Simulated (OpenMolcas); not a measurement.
# Gd⁴⁺: CASSCF and CASPT2 terms and fine-structure levels, part 2 of 2

Which level of Gd⁴⁺ lies lowest, and where do the others fall? The reference wave functions come first, then spin-orbit coupling, then second-order correlation.

OpenMolcas 26.06; ANO-RCC-VDZP, DKH2, active space 6 electrons in 7 orbitals (4f), orbitals: per spin and parity. Earlier steps stand in the parts before.

## (8) CASPT2: IPEA 0.25, imaginary shift 0.1 (closed shells correlated: 5s 5p)

Input file a.inp:

```
>>> COPY JOB001 $Project.JobIph
&CASPT2
Multistate=7 1 2 3 4 5 6 7
NoMult
Frozen=14 9
IPEA=0.25
Imaginary=0.1
MaxIter=60
WThr=0.0 0.3 0.05
PrWF=0.5
NoMix
>>> COPY JOB002 $Project.JobIph
&CASPT2
Multistate=126 1 2 3 4 5 6 7 8 9 10 11 12 13 14 15 16 17 18 19 20 21 22
23 24 25 26 27 28 29 30 31 32 33 34 35 36 37 38 39 40 41 42 43 44 45 46
47 48 49 50 51 52 53 54 55 56 57 58 59 60 61 62 63 64 65 66 67 68 69 70
71 72 73 74 75 76 77 78 79 80 81 82 83 84 85 86 87 88 89 90 91 92 93 94
95 96 97 98 99 100 101 102 103 104 105 106 107 108 109 110 111 112 113
114 115 116 117 118 119 120 121 122 123 124 125 126
NoMult
Frozen=14 9
IPEA=0.25
Imaginary=0.1
MaxIter=60
WThr=0.0 0.3 0.05
PrWF=0.5
NoMix
>>> COPY JOB003 $Project.JobIph
&CASPT2
Multistate=308 1 2 3 4 5 6 7 8 9 10 11 12 13 14 15 16 17 18 19 20 21 22
23 24 25 26 27 28 29 30 31 32 33 34 35 36 37 38 39 40 41 42 43 44 45 46
47 48 49 50 51 52 53 54 55 56 57 58 59 60 61 62 63 64 65 66 67 68 69 70
71 72 73 74 75 76 77 78 79 80 81 82 83 84 85 86 87 88 89 90 91 92 93 94
95 96 97 98 99 100 101 102 103 104 105 106 107 108 109 110 111 112 113
114 115 116 117 118 119 120 121 122 123 124 125 126 127 128 129 130 131
132 133 134 135 136 137 138 139 140 141 142 143 144 145 146 147 148 149
150 151 152 153 154 155 156 157 158 159 160 161 162 163 164 165 166 167
168 169 170 171 172 173 174 175 176 177 178 179 180 181 182 183 184 185
186 187 188 189 190 191 192 193 194 195 196 197 198 199 200 201 202 203
204 205 206 207 208 209 210 211 212 213 214 215 216 217 218 219 220 221
222 223 224 225 226 227 228 229 230 231 232 233 234 235 236 237 238 239
240 241 242 243 244 245 246 247 248 249 250 251 252 253 254 255 256 257
258 259 260 261 262 263 264 265 266 267 268 269 270 271 272 273 274 275
276 277 278 279 280 281 282 283 284 285 286 287 288 289 290 291 292 293
294 295 296 297 298 299 300 301 302 303 304 305 306 307 308
NoMult
Frozen=14 9
IPEA=0.25
Imaginary=0.1
MaxIter=60
WThr=0.0 0.3 0.05
PrWF=0.5
NoMix
>>> COPY JOB004 $Project.JobIph
&CASPT2
Multistate=173 1 2 3 4 5 6 7 8 9 10 11 12 13 14 15 16 17 18 19 20 21 22
23 24 25 26 27 28 29 30 31 32 33 34 35 36 37 38 39 40 41 42 43 44 45 46
47 48 49 50 51 52 53 54 55 56 57 58 59 60 61 62 63 64 65 66 67 68 69 70
71 72 73 74 75 76 77 78 79 80 81 82 83 84 85 86 87 88 89 90 91 92 93 94
95 96 97 98 99 100 101 102 103 104 105 106 107 108 109 110 111 112 113
114 115 116 117 118 119 120 121 122 123 124 125 126 127 128 129 130 131
132 133 134 135 136 137 138 139 140 141 142 143 144 145 146 147 148 149
150 151 152 153 154 155 156 157 158 159 160 161 162 163 164 165 166 167
168 169 170 171 172 173
NoMult
Frozen=14 9
IPEA=0.25
Imaginary=0.1
MaxIter=60
WThr=0.0 0.3 0.05
PrWF=0.5
NoMix
```

Standard output:

```text
Orbital specifications:
      -----------------------

      Symmetry species                           1   2
                                                ag  au
      Frozen orbitals                           14   9
      Inactive orbitals                          1   3
      Active orbitals                            0   7
      Secondary orbitals                        21  13
      Deleted orbitals                           0   0
      Number of basis functions                 36  32
Type of calculation                        SS-CASPT2
      Fock operator                              state-specific
      IPEA shift                                 0.25
      Real shift                                 0.00
      Imaginary shift                            0.10
      The input orbitals will be transformed to quasi-canonical
Reference energy:      -11258.7804062240
      E2 (Non-variational):      -0.3367775947
      Shift correction:          -0.0001692243
      E2 (Variational):          -0.3369468190
      Total energy:          -11259.1173530429
      Residual norm:              0.0000009056
      Reference weight:           0.93479
      Contributions to the CASPT2 correlation energy
      Active & Virtual Only:         -0.0655379708
      One Inactive Excited:          -0.1244330472
      Two Inactive Excited:          -0.1468065768
Reference energy:      -11258.7804062240
      E2 (Non-variational):      -0.3367405409
      Shift correction:          -0.0001689589
      E2 (Variational):          -0.3369094997
      Total energy:          -11259.1173157237
      Residual norm:              0.0000008989
      Reference weight:           0.93482
      Contributions to the CASPT2 correlation energy
      Active & Virtual Only:         -0.0655252091
      One Inactive Excited:          -0.1244022427
      Two Inactive Excited:          -0.1468130890
::    CASPT2 Root  1     Total energy: -11259.11735304
::    CASPT2 Root  2     Total energy: -11259.11731572
::    CASPT2 Root  3     Total energy: -11259.11744697
::    CASPT2 Root  4     Total energy: -11259.11735848
::    CASPT2 Root  5     Total energy: -11259.11724020
::    CASPT2 Root  6     Total energy: -11259.11744416
::    CASPT2 Root  7     Total energy: -11259.11743758
Orbital specifications:
      -----------------------

      Symmetry species                           1   2
                                                ag  au
      Frozen orbitals                           14   9
      Inactive orbitals                          1   3
      Active orbitals                            0   7
      Secondary orbitals                        21  13
      Deleted orbitals                           0   0
      Number of basis functions                 36  32
Type of calculation                        SS-CASPT2
      Fock operator                              state-specific
      IPEA shift                                 0.25
      Real shift                                 0.00
      Imaginary shift                            0.10
      The input orbitals will be transformed to quasi-canonical
Reference energy:      -11258.6584227917
      E2 (Non-variational):      -0.3476294592
      Shift correction:          -0.0001817413
      E2 (Variational):          -0.3478112005
      Total energy:          -11259.0062339922
      Residual norm:              0.0000002999
      Reference weight:           0.93199
      Contributions to the CASPT2 correlation energy
      Active & Virtual Only:         -0.0757327337
      One Inactive Excited:          -0.1241923080
      Two Inactive Excited:          -0.1477044175
Reference energy:      -11258.6584227917
      E2 (Non-variational):      -0.3475775242
      Shift correction:          -0.0001815062
      E2 (Variational):          -0.3477590304
      Total energy:          -11259.0061818220
      Residual norm:              0.0000002911
      Reference weight:           0.93202
      Contributions to the CASPT2 correlation energy
      Active & Virtual Only:         -0.0757330487
      One Inactive Excited:          -0.1241417029
      Two Inactive Excited:          -0.1477027726
::    CASPT2 Root  1     Total energy: -11259.00623399
::    CASPT2 Root  2     Total energy: -11259.00618182
::    CASPT2 Root  3     Total energy: -11259.00629781
::    CASPT2 Root  4     Total energy: -11259.00619402
::    CASPT2 Root  5     Total energy: -11259.00618154
::    CASPT2 Root  6     Total energy: -11258.98155533
::    CASPT2 Root  7     Total energy: -11258.98141584
::    CASPT2 Root  8     Total energy: -11258.98138029
::    CASPT2 Root  9     Total energy: -11258.98148833
::    CASPT2 Root 10     Total energy: -11258.98152617
::    CASPT2 Root 11     Total energy: -11258.98158483
::    CASPT2 Root 12     Total energy: -11258.98143862
::    CASPT2 Root 13     Total energy: -11258.98141728
::    CASPT2 Root 14     Total energy: -11258.98153421
::    CASPT2 Root 15     Total energy: -11258.98148823
::    CASPT2 Root 16     Total energy: -11258.98145812
::    CASPT2 Root 17     Total energy: -11258.98143470
::    CASPT2 Root 18     Total energy: -11258.98154890
::    CASPT2 Root 19     Total energy: -11258.98152242
::    CASPT2 Root 20     Total energy: -11258.98146506
::    CASPT2 Root 21     Total energy: -11258.98133917
::    CASPT2 Root 22     Total energy: -11258.98148138
::    CASPT2 Root 23     Total energy: -11258.98184347
::    CASPT2 Root 24     Total energy: -11258.98190550
::    CASPT2 Root 25     Total energy: -11258.98177616
::    CASPT2 Root 26     Total energy: -11258.98183179
::    CASPT2 Root 27     Total energy: -11258.98176794
::    CASPT2 Root 28     Total energy: -11258.98191560
::    CASPT2 Root 29     Total energy: -11258.98174813
::    CASPT2 Root 30     Total energy: -11258.98184325
Orbital specifications:
      -----------------------

      Symmetry species                           1   2
                                                ag  au
      Frozen orbitals                           14   9
      Inactive orbitals                          1   3
      Active orbitals                            0   7
      Secondary orbitals                        21  13
      Deleted orbitals                           0   0
      Number of basis functions                 36  32
Type of calculation                        SS-CASPT2
      Fock operator                              state-specific
      IPEA shift                                 0.25
      Real shift                                 0.00
      Imaginary shift                            0.10
      The input orbitals will be transformed to quasi-canonical
Reference energy:      -11258.5558843923
      E2 (Non-variational):      -0.3557824621
      Shift correction:          -0.0001891052
      E2 (Variational):          -0.3559715674
      Total energy:          -11258.9118559596
      Residual norm:              0.0000009766
      Reference weight:           0.93025
      Contributions to the CASPT2 correlation energy
      Active & Virtual Only:         -0.0823749900
      One Inactive Excited:          -0.1246259324
      Two Inactive Excited:          -0.1487815397
Reference energy:      -11258.5558843923
      E2 (Non-variational):      -0.3557824354
      Shift correction:          -0.0001891051
      E2 (Variational):          -0.3559715405
      Total energy:          -11258.9118559328
      Residual norm:              0.0000009766
      Reference weight:           0.93025
      Contributions to the CASPT2 correlation energy
      Active & Virtual Only:         -0.0823749762
      One Inactive Excited:          -0.1246259194
      Two Inactive Excited:          -0.1487815397
::    CASPT2 Root  1     Total energy: -11258.91185596
::    CASPT2 Root  2     Total energy: -11258.91185593
::    CASPT2 Root  3     Total energy: -11258.91185597
::    CASPT2 Root  4     Total energy: -11258.88878900
::    CASPT2 Root  5     Total energy: -11258.88853402
::    CASPT2 Root  6     Total energy: -11258.88886722
::    CASPT2 Root  7     Total energy: -11258.88877366
::    CASPT2 Root  8     Total energy: -11258.88872512
::    CASPT2 Root  9     Total energy: -11258.88863121
::    CASPT2 Root 10     Total energy: -11258.88865586
::    CASPT2 Root 11     Total energy: -11258.88892480
::    CASPT2 Root 12     Total energy: -11258.88877013
::    CASPT2 Root 13     Total energy: -11258.88844587
::    CASPT2 Root 14     Total energy: -11258.88870110
::    CASPT2 Root 15     Total energy: -11258.88846905
::    CASPT2 Root 16     Total energy: -11258.88855274
::    CASPT2 Root 17     Total energy: -11258.88858515
::    CASPT2 Root 18     Total energy: -11258.88870120
::    CASPT2 Root 19     Total energy: -11258.88885216
::    CASPT2 Root 20     Total energy: -11258.88858338
::    CASPT2 Root 21     Total energy: -11258.88850929
::    CASPT2 Root 22     Total energy: -11258.88871194
::    CASPT2 Root 23     Total energy: -11258.88861743
::    CASPT2 Root 24     Total energy: -11258.88873699
::    CASPT2 Root 25     Total energy: -11258.88872342
::    CASPT2 Root 26     Total energy: -11258.88875892
::    CASPT2 Root 27     Total energy: -11258.88872647
::    CASPT2 Root 28     Total energy: -11258.88890335
::    CASPT2 Root 29     Total energy: -11258.88874807
::    CASPT2 Root 30     Total energy: -11258.88876395
Orbital specifications:
      -----------------------

      Symmetry species                           1   2
                                                ag  au
      Frozen orbitals                           14   9
      Inactive orbitals                          1   3
      Active orbitals                            0   7
      Secondary orbitals                        21  13
      Deleted orbitals                           0   0
      Number of basis functions                 36  32
Type of calculation                        SS-CASPT2
      Fock operator                              state-specific
      IPEA shift                                 0.25
      Real shift                                 0.00
      Imaginary shift                            0.10
      The input orbitals will be transformed to quasi-canonical
Reference energy:      -11258.5096630791
      E2 (Non-variational):      -0.3587524688
      Shift correction:          -0.0001935766
      E2 (Variational):          -0.3589460454
      Total energy:          -11258.8686091245
      Residual norm:              0.0000006020
      Reference weight:           0.92946
      Contributions to the CASPT2 correlation energy
      Active & Virtual Only:         -0.0844255522
      One Inactive Excited:          -0.1255102125
      Two Inactive Excited:          -0.1488167041
Reference energy:      -11258.5053027021
      E2 (Non-variational):      -0.3381116791
      Shift correction:          -0.0001659809
      E2 (Variational):          -0.3382776601
      Total energy:          -11258.8435803621
      Residual norm:              0.0000007714
      Reference weight:           0.93456
      Contributions to the CASPT2 correlation energy
      Active & Virtual Only:         -0.0665989821
      One Inactive Excited:          -0.1254092215
      Two Inactive Excited:          -0.1461034756
::    CASPT2 Root  1     Total energy: -11258.86860912
::    CASPT2 Root  2     Total energy: -11258.84358036
::    CASPT2 Root  3     Total energy: -11258.84355723
::    CASPT2 Root  4     Total energy: -11258.84361013
::    CASPT2 Root  5     Total energy: -11258.84355051
::    CASPT2 Root  6     Total energy: -11258.84369925
::    CASPT2 Root  7     Total energy: -11258.84327161
::    CASPT2 Root  8     Total energy: -11258.84350944
::    CASPT2 Root  9     Total energy: -11258.84338197
::    CASPT2 Root 10     Total energy: -11258.84366947
::    CASPT2 Root 11     Total energy: -11258.84372518
::    CASPT2 Root 12     Total energy: -11258.84360956
::    CASPT2 Root 13     Total energy: -11258.84370242
::    CASPT2 Root 14     Total energy: -11258.84354834
::    CASPT2 Root 15     Total energy: -11258.84376670
::    CASPT2 Root 16     Total energy: -11258.84382592
::    CASPT2 Root 17     Total energy: -11258.84347599
::    CASPT2 Root 18     Total energy: -11258.84345765
::    CASPT2 Root 19     Total energy: -11258.84366360
::    CASPT2 Root 20     Total energy: -11258.84358002
::    CASPT2 Root 21     Total energy: -11258.84367819
::    CASPT2 Root 22     Total energy: -11258.84380455
::    CASPT2 Root 23     Total energy: -11258.84346891
::    CASPT2 Root 24     Total energy: -11258.84363079
::    CASPT2 Root 25     Total energy: -11258.84330576
::    CASPT2 Root 26     Total energy: -11258.84334275
::    CASPT2 Root 27     Total energy: -11258.84421415
::    CASPT2 Root 28     Total energy: -11258.84404248
::    CASPT2 Root 29     Total energy: -11258.84405890
::    CASPT2 Root 30     Total energy: -11258.84416129
```

This run took 4.5 min in all on 1 thread, shared host.

SS-CASPT2: lowest energy less the reference's lowest, -0.3370 hartree; reference weights 0.927 to 0.935.

The roots that group into whole terms:

| configuration | term | E (cm⁻¹) | spread (cm-1) |
| --- | --- | --- | --- |
| 4f⁶ | ⁷F | 0.0 | 45 |
| 4f⁶ | ⁵D(1) | 24400 | 26 |
| 4f⁶ | ⁵G(1) | 29750 | 37 |
| 4f⁶ | ⁵L | 29830 | 54 |
| 4f⁶ | ⁵H(1) | 34930 | 73 |
| 4f⁶ | ⁵F(1) | 38960 | 24 |
| 4f⁶ | ⁵I(1) | 39900 | 111 |
| 4f⁶ | ⁵K | 44840 | 87 |
| 4f⁶ | ³P(1) | 45110 | 0 |
| 4f⁶ | ⁵G(2) | 48200 | 29 |
| 4f⁶ | ³H(1) | 49440 | 37 |
| 4f⁶ | ³K(1) | 49670 | 60 |
| 4f⁶ | ³F(1) | 49770 | 45 |
| 4f⁶ | ⁵D(2) | 49940 | 50 |
| 4f⁶ | ³M(1) | 50180 | 74 |
| 4f⁶ | ³O | 50190 | 105 |
| 4f⁶ | ³I(1) | 50720 | 49 |
| 4f⁶ | ⁵P | 52610 | 0 |
| 4f⁶ | ¹S | 54600 | 0 |
| 4f⁶ | ³N | 55420 | 71 |
| 4f⁶ | ⁵H(2) | 55590 | 91 |
| 4f⁶ | ³G(1) | 56840 | 83 |
| 4f⁶ | ³D(1) | 56850 | 12 |
| 4f⁶ | ³K(2) | 57290 | 43 |
| 4f⁶ | ¹I(1) | 58950 | 224 |
| 4f⁶ | ³G(2) | 59310 | 48 |
| 4f⁶ | ¹N | 59990 | 107 |
| 4f⁶ | ¹Q | 60090 | 122 |
| 4f⁶ | ¹L | 61010 | 29 |
| 4f⁶ | ³H(2) | 61020 | 63 |

Fine-structure levels, from the RASSI matrix with the averaged CASPT2 term energies on its diagonal:

| Configuration | Term | J | E (cm⁻¹) | Leading % |
| --- | --- | --- | --- | --- |
| 4f⁶ | ⁷F | 0 | 0.0 | 92 |
| 4f⁶ | ⁷F | 1 | 536 | 94 |
| 4f⁶ | ⁷F | 2 | 1459 | 96 |
| 4f⁶ | ⁷F | 3 | 2630 | 97 |
| 4f⁶ | ⁷F | 4 | 3940 | 98 |
| 4f⁶ | ⁷F | 5 | 5330 | 97 |
| 4f⁶ | ⁷F | 6 | 6760 | 96 |
| 4f⁶ | ⁵D(1) | 0 | 20270 | 77 |
| 4f⁶ | ⁵D(1) | 1 | 22510 | 86 |
| 4f⁶ | ⁵D(1) | 2 | 25710 | 92 |
| 4f⁶ | ⁵D(1) | 3 | 29490 | 94 |
| 4f⁶ | ⁵L | 6 | 31280 | 88 |
| 4f⁶ | ⁵G(1) | 2 | 32680 | 91 |
| 4f⁶ | ⁵L | 7 | 32730 | 93 |
| 4f⁶ | ⁵G(1) | 3 | 33020 | 84 |
| 4f⁶ | ⁵G(1) | 4 | 33140 | 71 |
| 4f⁶ | ⁵G(1) | 6 | 33200 | 67 |
| 4f⁶ | ⁵G(1) | 5 | 33220 | 73 |
| 4f⁶ | ⁵D(1) | 4 | 33810 | 85 |
| 4f⁶ | ⁵L | 8 | 34000 | 96 |
| 4f⁶ | ⁵L | 9 | 35040 | 96 |
| 4f⁶ | ⁵L | 10 | 35740 | 94 |
| 4f⁶ | ⁵H(1) | 3 | 38620 | 83 |
| 4f⁶ | ⁵H(1) | 7 | 39190 | 77 |

The strongest lines between these levels (SS-CASPT2 energies, vacuum wavelengths; moments from the reference wave functions; branching within the model space):

| upper | lower | type | λ (nm) | A (s-1) | branching % |
| --- | --- | --- | --- | --- | --- |
| 4f⁶ ⁵F₂(1) | 4f⁶ ⁷F₁ | M1 | 241.4 | 1.17e+01 | 48.0 |
| 4f⁶ ⁵F₃(1) | 4f⁶ ⁷F₂ | M1 | 246 | 1.08e+01 | 42.1 |
| 4f⁶ ⁵F₄(1) | 4f⁶ ⁷F₃ | M1 | 248.8 | 7.95e+00 | 29.3 |
| 4f⁶ ⁵F₃(1) | 4f⁶ ⁷F₃ | M1 | 253.2 | 7.30e+00 | 28.3 |
| 4f⁶ ⁵F₄(1) | 4f⁶ ⁷F₄ | M1 | 257.2 | 7.31e+00 | 27.0 |
| 4f⁶ ⁵F₄(1) | 4f⁶ ⁷F₅ | M1 | 266.8 | 1.12e+01 | 41.3 |
| 4f⁶ ⁵F₅(1) | 4f⁶ ⁷F₆ | M1 | 272.2 | 1.65e+01 | 60.5 |
| 4f⁶ ⁵G₃(1) | 4f⁶ ⁷F₃ | M1 | 329.1 | 8.52e+00 | 54.9 |
| 4f⁶ ⁵G₅(1) | 4f⁶ ⁷F₄ | M1 | 341.6 | 5.06e+00 | 21.5 |
| 4f⁶ ⁵G₄(1) | 4f⁶ ⁷F₄ | M1 | 342.4 | 1.06e+01 | 67.1 |
| 4f⁶ ⁵D₄(1) | 4f⁶ ⁷F₅ | M1 | 351.2 | 1.16e+01 | 72.4 |
| 4f⁶ ⁵G₅(1) | 4f⁶ ⁷F₅ | M1 | 358.6 | 1.63e+01 | 69.1 |
| 4f⁶ ⁵G₆(1) | 4f⁶ ⁷F₆ | M1 | 378.3 | 2.08e+01 | 84.9 |
| 4f⁶ ⁵D₃(1) | 4f⁶ ⁷F₄ | M1 | 391.4 | 1.76e+01 | 86.8 |
| 4f⁶ ⁵D₂(1) | 4f⁶ ⁷F₃ | M1 | 433.2 | 2.27e+01 | 89.3 |
| 4f⁶ ³P₁(1) | 4f⁶ ⁵D₂(1) | M1 | 469.6 | 3.71e+01 | 81.6 |
| 4f⁶ ⁵D₁(1) | 4f⁶ ⁷F₂ | M1 | 475 | 2.43e+01 | 88.8 |
| 4f⁶ ³P₀(1) | 4f⁶ ⁵D₁(1) | M1 | 567 | 5.10e+01 | 99.6 |
| 4f⁶ ⁵K₆ | 4f⁶ ⁵L₇ | M1 | 624.3 | 5.11e+00 | 30.9 |
| 4f⁶ ³O₁₀ | 4f⁶ ⁵L₁₀ | M1 | 635.8 | 3.14e+00 | 74.5 |
| 4f⁶ ⁵K₆ | 4f⁶ ⁵G₆(1) | M1 | 643.3 | 6.66e+00 | 40.3 |
| 4f⁶ ⁵K₆ | 4f⁶ ⁵G₆(1) | M1 | 666 | 4.53e+00 | 46.0 |

No electric-quadrupole rates were computed, so the branching of forbidden lines counts M1 decays alone.

## (9) Levels by method

A. CASSCF
B. SS-CASPT2, IPEA 0.25, imaginary shift 0.1 (closed shells correlated: 5s 5p)

Energies in cm⁻¹ above each method's lowest level.

| level | A | B |
| --- | --- | --- |
| 4f⁶ ⁷F₀ | 0.0 | 0.0 |
| 4f⁶ ⁷F₁ | 500 | 536 |
| 4f⁶ ⁷F₂ | 1380 | 1459 |
| 4f⁶ ⁷F₃ | 2517 | 2630 |
| 4f⁶ ⁷F₄ | 3819 | 3940 |
| 4f⁶ ⁷F₅ | 5218 | 5330 |
| 4f⁶ ⁷F₆ | 6668 | 6760 |
| 4f⁶ ⁵D₀(1) | 22573 | 20270 |
| 4f⁶ ⁵D₁(1) | 24722 | 22510 |
| 4f⁶ ⁵D₂(1) | 27893 | 25710 |
| 4f⁶ ⁵D₃(1) | 31688 | 29490 |
| 4f⁶ ⁵L₆ | 31996 | 31280 |
| 4f⁶ ⁵L₇ | 33367 | 32730 |
| 4f⁶ ⁵L₈ | 34595 | 34000 |
| 4f⁶ ⁵G₂(1) | 34802 | 32680 |
| 4f⁶ ⁵G₃(1) | 35050 | 33020 |
| 4f⁶ ⁵G₄(1) | 35142 | 33140 |
| 4f⁶ ⁵G₆(1) | 35185 | 33200 |
| 4f⁶ ⁵G₅(1) | 35191 | 33220 |
| 4f⁶ ⁵L₉ | 35617 | 35040 |
| 4f⁶ ⁵D₄(1) | 36040 | 33810 |
| 4f⁶ ⁵L₁₀ | 36315 | 35740 |
| 4f⁶ ⁵H₃(1) | 40478 | 38620 |
| 4f⁶ ⁵H₇(1) | 40997 | 39190 |
| 4f⁶ ⁵H₄(1) | 41157 | 39290 |
| 4f⁶ ⁵H₅(1) | 41561 | 39690 |
| 4f⁶ ⁵H₆(1) | 41606 | 39750 |
| 4f⁶ ³P₀(1) | 43983 | 40150 |
| 4f⁶ ⁵F₂(1) | 45126 | 41970 |
| 4f⁶ ⁵F₃(1) | 45280 | 42110 |

## (10) Summary of results

This closing draws on all 2 parts.

| quantity | value |
| --- | --- |
| method | SS-CASPT2, IPEA 0.25, imaginary shift 0.1 (closed shells correlated: 5s 5p) |
| lowest level | 4f⁶ ⁷F₀, 92 % of that term |
| ground level listed by NIST | 7F0 |
| first excited level | 4f⁶ ⁷F₁ at 536 cm⁻¹ |
| lowest level of another term | 4f⁶ ⁵D₀(1) at 20270 cm⁻¹ |
| spin-orbit lowering of the lowest level | 5368 cm⁻¹ |
| strongest of the lines computed, by gA (one parity, so forbidden lines), at SS-CASPT2 energies | 4f⁶ ⁵G₆(1) → 4f⁶ ⁷F₆, 378.3 nm, A = 2.08e+01 s⁻¹ |

What each method costs and misses:

| method | time of its own steps | time with the reference | mean absolute difference from method B (cm-1) |
| --- | --- | --- | --- |
| A. CASSCF | 16 min | 16 min | 1500 |
| B. SS-CASPT2, IPEA 0.25, imaginary shift 0.1, +5s 5p | 4.5 min | 20 min | 0 |

Times are of one thread on a shared host.

The multiplet ⁷F is regular; its intervals divided by the larger J differ by 80 % of their mean, where Landé's rule for pure LS coupling makes them equal. Second-order correlation (method B) scales the levels of the lowest configuration above 5000 cm⁻¹ by 0.90 to 1.02. Only the configurations of the active space and the roots asked for are present. Not all states of the active space went into the spin-orbit step. CASPT2 does not keep the components of a term degenerate, and the means are used. High states of lower spin are left out of the spin-orbit mixing. The basis is small and contracted for the neutral atom, so it is rough for this charge. Levels of other configurations are missing from the list.
